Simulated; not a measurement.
# TiH (quartet): correlated methods under varied settings, part 2 of 2

Gaussian basis; the settings change from run to run. Earlier steps stand in the parts before.

### 8 CCSD(T) on ROHF/def2-SVP

Input file in.yaml:

```yaml
crystal:
  periodic: [false, false, false]
  atoms:
    - {symbol: Ti, position_ang: [0.000000, 0.000000, 0.000000]}
    - {symbol: H, position_ang: [0.000000, 0.000000, 1.756681]}
basis:
  gaussian: {orbitals: def2-SVP}
magnetization: {spin_polarized: false, initial_magnetization: 3}
correlation: {method: ccsd_t, electrons: outside_noble_gas}
accuracy: high
output: {forces: true}
```

Started as:

```
$ dft run in.yaml --threads 1 --pin off --events-out ev --progress --plain --max-ram 2393MiB
```

The log of the run:

```text
Functional definition: HF
  name "HF"
  cite "Fock, Z. Phys. 61, 126 (1930) doi:10.1007/BF01340294"
  parent pbe
  exchange = exact_x
  correlation = 0
728 factors; integrals over basis functions are off by at most 4.2e-9 eV
mean field evaluation 1: about -23096.1133 eV, gradient 1.2e1 eV
mean field evaluation 2: about -23096.1948 eV, gradient 1.2e1 eV
mean field evaluation 4: about -23097.5738 eV, gradient 1.6e0 eV
mean field evaluation 8: about -23097.6549 eV, gradient 3.0e-1 eV
mean field evaluation 16: about -23097.6609 eV, gradient 2.2e-2 eV
mean field evaluation 32: about -23097.6610 eV, gradient 4.4e-8 eV
mean field evaluation 64: about -23097.6610 eV, gradient 1.0e-4 eV
mean field evaluation 96: about -23097.7141 eV, gradient 5.1e-4 eV
mean field evaluation 128: about -23097.7141 eV, gradient 1.9e-2 eV
mean field evaluation 160: about -23097.9541 eV, gradient 8.8e-4 eV
mean field evaluation 192: about -23097.9541 eV, gradient 6.7e-7 eV
mean field evaluation 224: about -23098.0007 eV, gradient 5.6e-1 eV
mean field evaluation 256: about -23096.5872 eV, gradient 1.2e1 eV
mean field evaluation 288: about -23098.1807 eV, gradient 2.0e-1 eV
mean field evaluation 320: about -23096.3427 eV, gradient 1.0e1 eV
mean field evaluation 352: about -23098.1055 eV, gradient 2.8e-5 eV
mean field evaluation 384: about -23098.1764 eV, gradient 2.6e-1 eV
mean field evaluation 416: about -23097.7141 eV, gradient 3.8e-2 eV
mean field evaluation 448: about -23097.9533 eV, gradient 2.1e-1 eV
mean field evaluation 480: about -23097.5174 eV, gradient 7.2e-1 eV
mean field evaluation 512: about -23097.5618 eV, gradient 6.7e-1 eV
mean field evaluation 544: about -23097.7141 eV, gradient 2.7e-4 eV
mean field evaluation 576: about -23096.3868 eV, gradient 1.9e-1 eV
mean field evaluation 608: about -23096.1768 eV, gradient 1.1e0 eV
mean field evaluation 640: about -23096.3708 eV, gradient 1.6e0 eV
mean field evaluation 672: about -23095.6629 eV, gradient 1.8e0 eV
mean field evaluation 704: about -23094.7639 eV, gradient 1.2e-4 eV
mean field evaluation 736: about -23094.9041 eV, gradient 1.1e1 eV
mean field evaluation 768: about -23097.9482 eV, gradient 2.7e-1 eV
mean field evaluation 800: about -23098.0818 eV, gradient 5.3e-1 eV
mean field evaluation 832: about -23097.5588 eV, gradient 5.1e0 eV
mean field evaluation 864: about -23096.3872 eV, gradient 1.2e-1 eV
mean field evaluation 896: about -23096.5422 eV, gradient 3.1e0 eV
mean field evaluation 928: about -23097.1891 eV, gradient 5.1e0 eV
mean field evaluation 960: about -23096.1512 eV, gradient 3.8e-1 eV
mean field evaluation 992: about -23095.1298 eV, gradient 8.8e-4 eV
mean field evaluation 1024: about -23094.8979 eV, gradient 9.5e-1 eV
mean field evaluation 1056: about -23097.5374 eV, gradient 3.6e-1 eV
mean field evaluation 1088: about -23097.7141 eV, gradient 5.3e-4 eV
mean field evaluation 1120: about -23098.1011 eV, gradient 2.3e-1 eV
mean field evaluation 1152: about -23096.3874 eV, gradient 1.4e-3 eV
mean field evaluation 1184: about -23096.0160 eV, gradient 1.0e0 eV
mean field evaluation 1216: about -23095.1423 eV, gradient 4.8e-1 eV
mean field evaluation 1248: about -23094.4329 eV, gradient 7.1e-2 eV
mean field evaluation 1280: about -23094.7361 eV, gradient 1.5e0 eV
mean field evaluation 1312: about -23094.5171 eV, gradient 5.1e-2 eV
mean field evaluation 1344: about -23095.0077 eV, gradient 7.1e0 eV
mean field evaluation 1376: about -23097.6973 eV, gradient 2.0e-1 eV
mean field evaluation 1408: about -23097.5379 eV, gradient 5.2e0 eV
mean field evaluation 1440: about -23097.4096 eV, gradient 3.3e-1 eV
mean field evaluation 1472: about -23097.3227 eV, gradient 4.5e0 eV
mean field evaluation 1504: about -23096.4675 eV, gradient 1.4e-3 eV
mean field evaluation 1536: about -23096.1256 eV, gradient 6.2e-1 eV
mean field evaluation 1568: about -23095.5132 eV, gradient 1.1e1 eV
mean field evaluation 1600: about -23095.7793 eV, gradient 4.9e0 eV
mean field evaluation 1632: about -23096.4977 eV, gradient 1.2e1 eV
mean field evaluation 1664: about -23098.1055 eV, gradient 6.2e-3 eV
mean field evaluation 1696: about -23097.6402 eV, gradient 5.4e0 eV
mean field evaluation 1728: about -23097.6610 eV, gradient 2.2e-3 eV
mean field evaluation 1760: about -23097.3742 eV, gradient 4.1e-4 eV
mean field evaluation 1792: about -23095.8085 eV, gradient 6.1e0 eV
mean field evaluation 1824: about -23096.1468 eV, gradient 3.6e0 eV
mean field evaluation 1856: about -23095.9098 eV, gradient 1.2e0 eV
mean field evaluation 1888: about -23096.4257 eV, gradient 1.2e1 eV
mean field evaluation 1920: about -23096.3874 eV, gradient 2.9e-4 eV
mean field -23098.18291197 eV, -848.8425655044 hartree, gradient 2.2e-8 eV, S^2 3.750000; 30 other end points of the search recorded, 0 dependent functions left out
mean field evaluation 1952: about -23098.2673 eV, gradient 1.9e-4 eV
mean field evaluation 1984: about -23098.2536 eV, gradient 1.1e0 eV
mean field evaluation 2016: about -23098.2618 eV, gradient 3.7e-1 eV
mean field evaluation 2048: about -23098.1868 eV, gradient 9.3e-5 eV
determinant -23098.18291197 eV, -848.8425655044 hartree, with singles and doubles -23099.53513966 eV, -848.8922589554 hartree
determinant -23098.10546036 eV, -848.8397192102 hartree, with singles and doubles -23099.45319925 eV, -848.8892477007 hartree
determinant -23097.95413276 eV, -848.8341580232 hartree, with singles and doubles -23099.42094777 eV, -848.8880624806 hartree
determinant -23097.71409222 eV, -848.8253366960 hartree, with singles and doubles -23098.93669430 eV, -848.8702664938 hartree
determinant -23097.66095670 eV, -848.8233840018 hartree, with singles and doubles -23099.16281312 eV, -848.8785762073 hartree
determinant -23097.37421622 eV, -848.8128464837 hartree, with singles and doubles -23099.01180583 eV, -848.8730267918 hartree
determinant -23096.46753347 eV, -848.7795265071 hartree, with singles and doubles -23097.84275487 eV, -848.8300649615 hartree
determinant -23096.38744351 eV, -848.7765832552 hartree, with singles and doubles -23097.99425220 eV, -848.8356323856 hartree
determinant -23096.16320786 eV, -848.7683427470 hartree, with singles and doubles -23097.78296230 eV, -848.8278676247 hartree
determinant -23096.13775687 eV, -848.7674074405 hartree, with singles and doubles -23097.71259511 eV, -848.8252816784 hartree
determinant -23096.04640173 eV, -848.7640502010 hartree, with singles and doubles -23097.73411963 eV, -848.8260726900 hartree
determinant -23095.12977126 eV, -848.7303646524 hartree, with singles and doubles -23096.92828822 eV, -848.7964589318 hartree
determinant -23094.76392537 eV, -848.7169200640 hartree, with singles and doubles -23096.26342647 eV, -848.7720257132 hartree
determinant -23098.18291197 eV, -848.8425655044 hartree, with singles and doubles -23099.54237198 eV, -848.8925247381 hartree
determinant -23098.10546036 eV, -848.8397192102 hartree, with singles and doubles -23099.48636559 eV, -848.8904665414 hartree
determinant -23097.95413276 eV, -848.8341580232 hartree, with singles and doubles -23099.47681282 eV, -848.8901154833 hartree
determinant -23097.66095670 eV, -848.8233840018 hartree, with singles and doubles -23099.32045798 eV, -848.8843695490 hartree
determinant -23097.37421622 eV, -848.8128464837 hartree, with singles and doubles -23099.22504467 eV, -848.8808631744 hartree
9 core orbitals not correlated: weight in the atoms' cores, before any rotation towards them, 0.999 or more for the frozen orbitals, at most 0.000 for the correlated occupied ones
reference -23098.18291197 eV, -848.8425655044 hartree; 4, 1 occupied and 23, 26 virtual orbitals, 728 factors
second order -0.96878428 eV of doubles, -0.00529804 eV of singles
cycle   1  -1.35945854 eV  change    1.5e-6 eV  update   3.8e-6
cycle   2  -1.35945756 eV  change    9.8e-7 eV  update   3.4e-6
cycle   3  -1.35945928 eV  change   -1.7e-6 eV  update   2.9e-6
cycle   4  -1.35946150 eV  change   -2.2e-6 eV  update   2.5e-6
cycle   5  -1.35946244 eV  change   -9.4e-7 eV  update   2.2e-6
cycle   6  -1.35946404 eV  change   -1.6e-6 eV  update   2.0e-6
cycle   7  -1.35946507 eV  change   -1.0e-6 eV  update   1.6e-6
cycle   8  -1.35946572 eV  change   -6.5e-7 eV  update   1.5e-6
cycle   9  -1.35946608 eV  change   -3.6e-7 eV  update   1.3e-6
cycle  10  -1.35946675 eV  change   -6.7e-7 eV  update   1.0e-6
cycle  11  -1.35946735 eV  change   -6.0e-7 eV  update   8.2e-7
cycle  12  -1.35946813 eV  change   -7.8e-7 eV  update   5.5e-7
cycle  13  -1.35946879 eV  change   -6.6e-7 eV  update   3.2e-7
cycle  14  -1.35946909 eV  change   -3.0e-7 eV  update   1.6e-7
cycle  15  -1.35946903 eV  change    5.8e-8 eV  update   9.3e-8
cycle  16  -1.35946919 eV  change   -1.7e-7 eV  update   8.0e-8
cycle  17  -1.35946913 eV  change    6.4e-8 eV  update   4.4e-8
cycle  18  -1.35946914 eV  change   -1.3e-8 eV  update   2.3e-8
cycle  19  -1.35946916 eV  change   -1.8e-8 eV  update   6.0e-8
cycle  20  -1.35946912 eV  change    4.3e-8 eV  update   3.5e-8
cycle  21  -1.35946909 eV  change    2.8e-8 eV  update   1.8e-8
cycle  22  -1.35946907 eV  change    1.4e-8 eV  update   8.8e-9
cycle  23  -1.35946907 eV  change    4.6e-9 eV  update   6.7e-9
cycle  24  -1.35946907 eV  change  -1.8e-10 eV  update   6.0e-9
cycle  25  -1.35946907 eV  change   -1.9e-9 eV  update   5.2e-9
cycle  26  -1.35946907 eV  change  -4.0e-10 eV  update   4.8e-9
cycle  27  -1.35946907 eV  change   6.3e-10 eV  update   4.3e-9
cycle  28  -1.35946907 eV  change   -1.1e-9 eV  update   3.2e-9
cycle  29  -1.35946907 eV  change  -3.1e-10 eV  update   2.3e-9
cycle  30  -1.35946907 eV  change   5.9e-11 eV  update   1.9e-9
cycle  31  -1.35946907 eV  change  -1.0e-10 eV  update   1.2e-9
cycle  32  -1.35946907 eV  change  -1.9e-10 eV  update  7.0e-10
cycle  33  -1.35946907 eV  change   2.7e-10 eV  update  4.9e-10
cycle  34  -1.35946907 eV  change   3.4e-10 eV  update  2.9e-10
perturbative correction -0.02815479 eV, -0.0010346695 hartree
the calculation of the forces begins
Total energy: -23099.57053584 eV, -848.8935597408 hartree
Atom 0 at     0.000000     0.000000     0.000000 Å, force     0.000000    -0.000000    -0.490111 eV/Å
Atom 1 at     0.000000     0.000000     1.756681 Å, force    -0.000000     0.000000     0.490111 eV/Å
Dipole moment:     0.000000    -0.000000    -0.578778 e Å
```

Wall time 15 s (1 thread of Arm Neoverse V1, shared host).

From the report: correlation -1.3876 eV; T1 0.051; largest double amplitude 0.10.

### 9 The runs in one table

 † marks a result that the program doubts.

```
                                     level         correlated  functions  energy (eV)    time
                        CASSCF(5,5)/STO-3G                            19  -22861.8991   2.8 s
CASSCF(3,4)/6-31G (mean of several states)                            31  -23099.3044     8 s
                                 HF/6-31G*                            38  -23099.4019     2 s
      HF/def2-TZVP (beside a point charge)                            51  -23101.8974  0.96 s
                        CASSCF(5,4)/STO-3G                            19  -22861.4818   1.4 s
                  MRCISD+Q(3,5)/def2-SVP †  outside noble gas         36  -23099.6066    11 s
                  CCSD(T) on ROHF/def2-SVP  outside noble gas         36  -23099.5705    15 s
```

### 10 What came out

What follows sums up all 2 parts.

| quantity | value |
| --- | --- |
| runs | 7 |
| quickest | HF/def2-TZVP (beside a point charge), 0.96 s |
| slowest | CCSD(T) on ROHF/def2-SVP, 15 s |

**Reading.** Total energies in different bases, with other cores or another treatment of relativity can't be set against each other. CCSD(T) on ROHF/def2-SVP took 16 times as long as HF/def2-TZVP (beside a point charge); the jobs differ in more than the method.
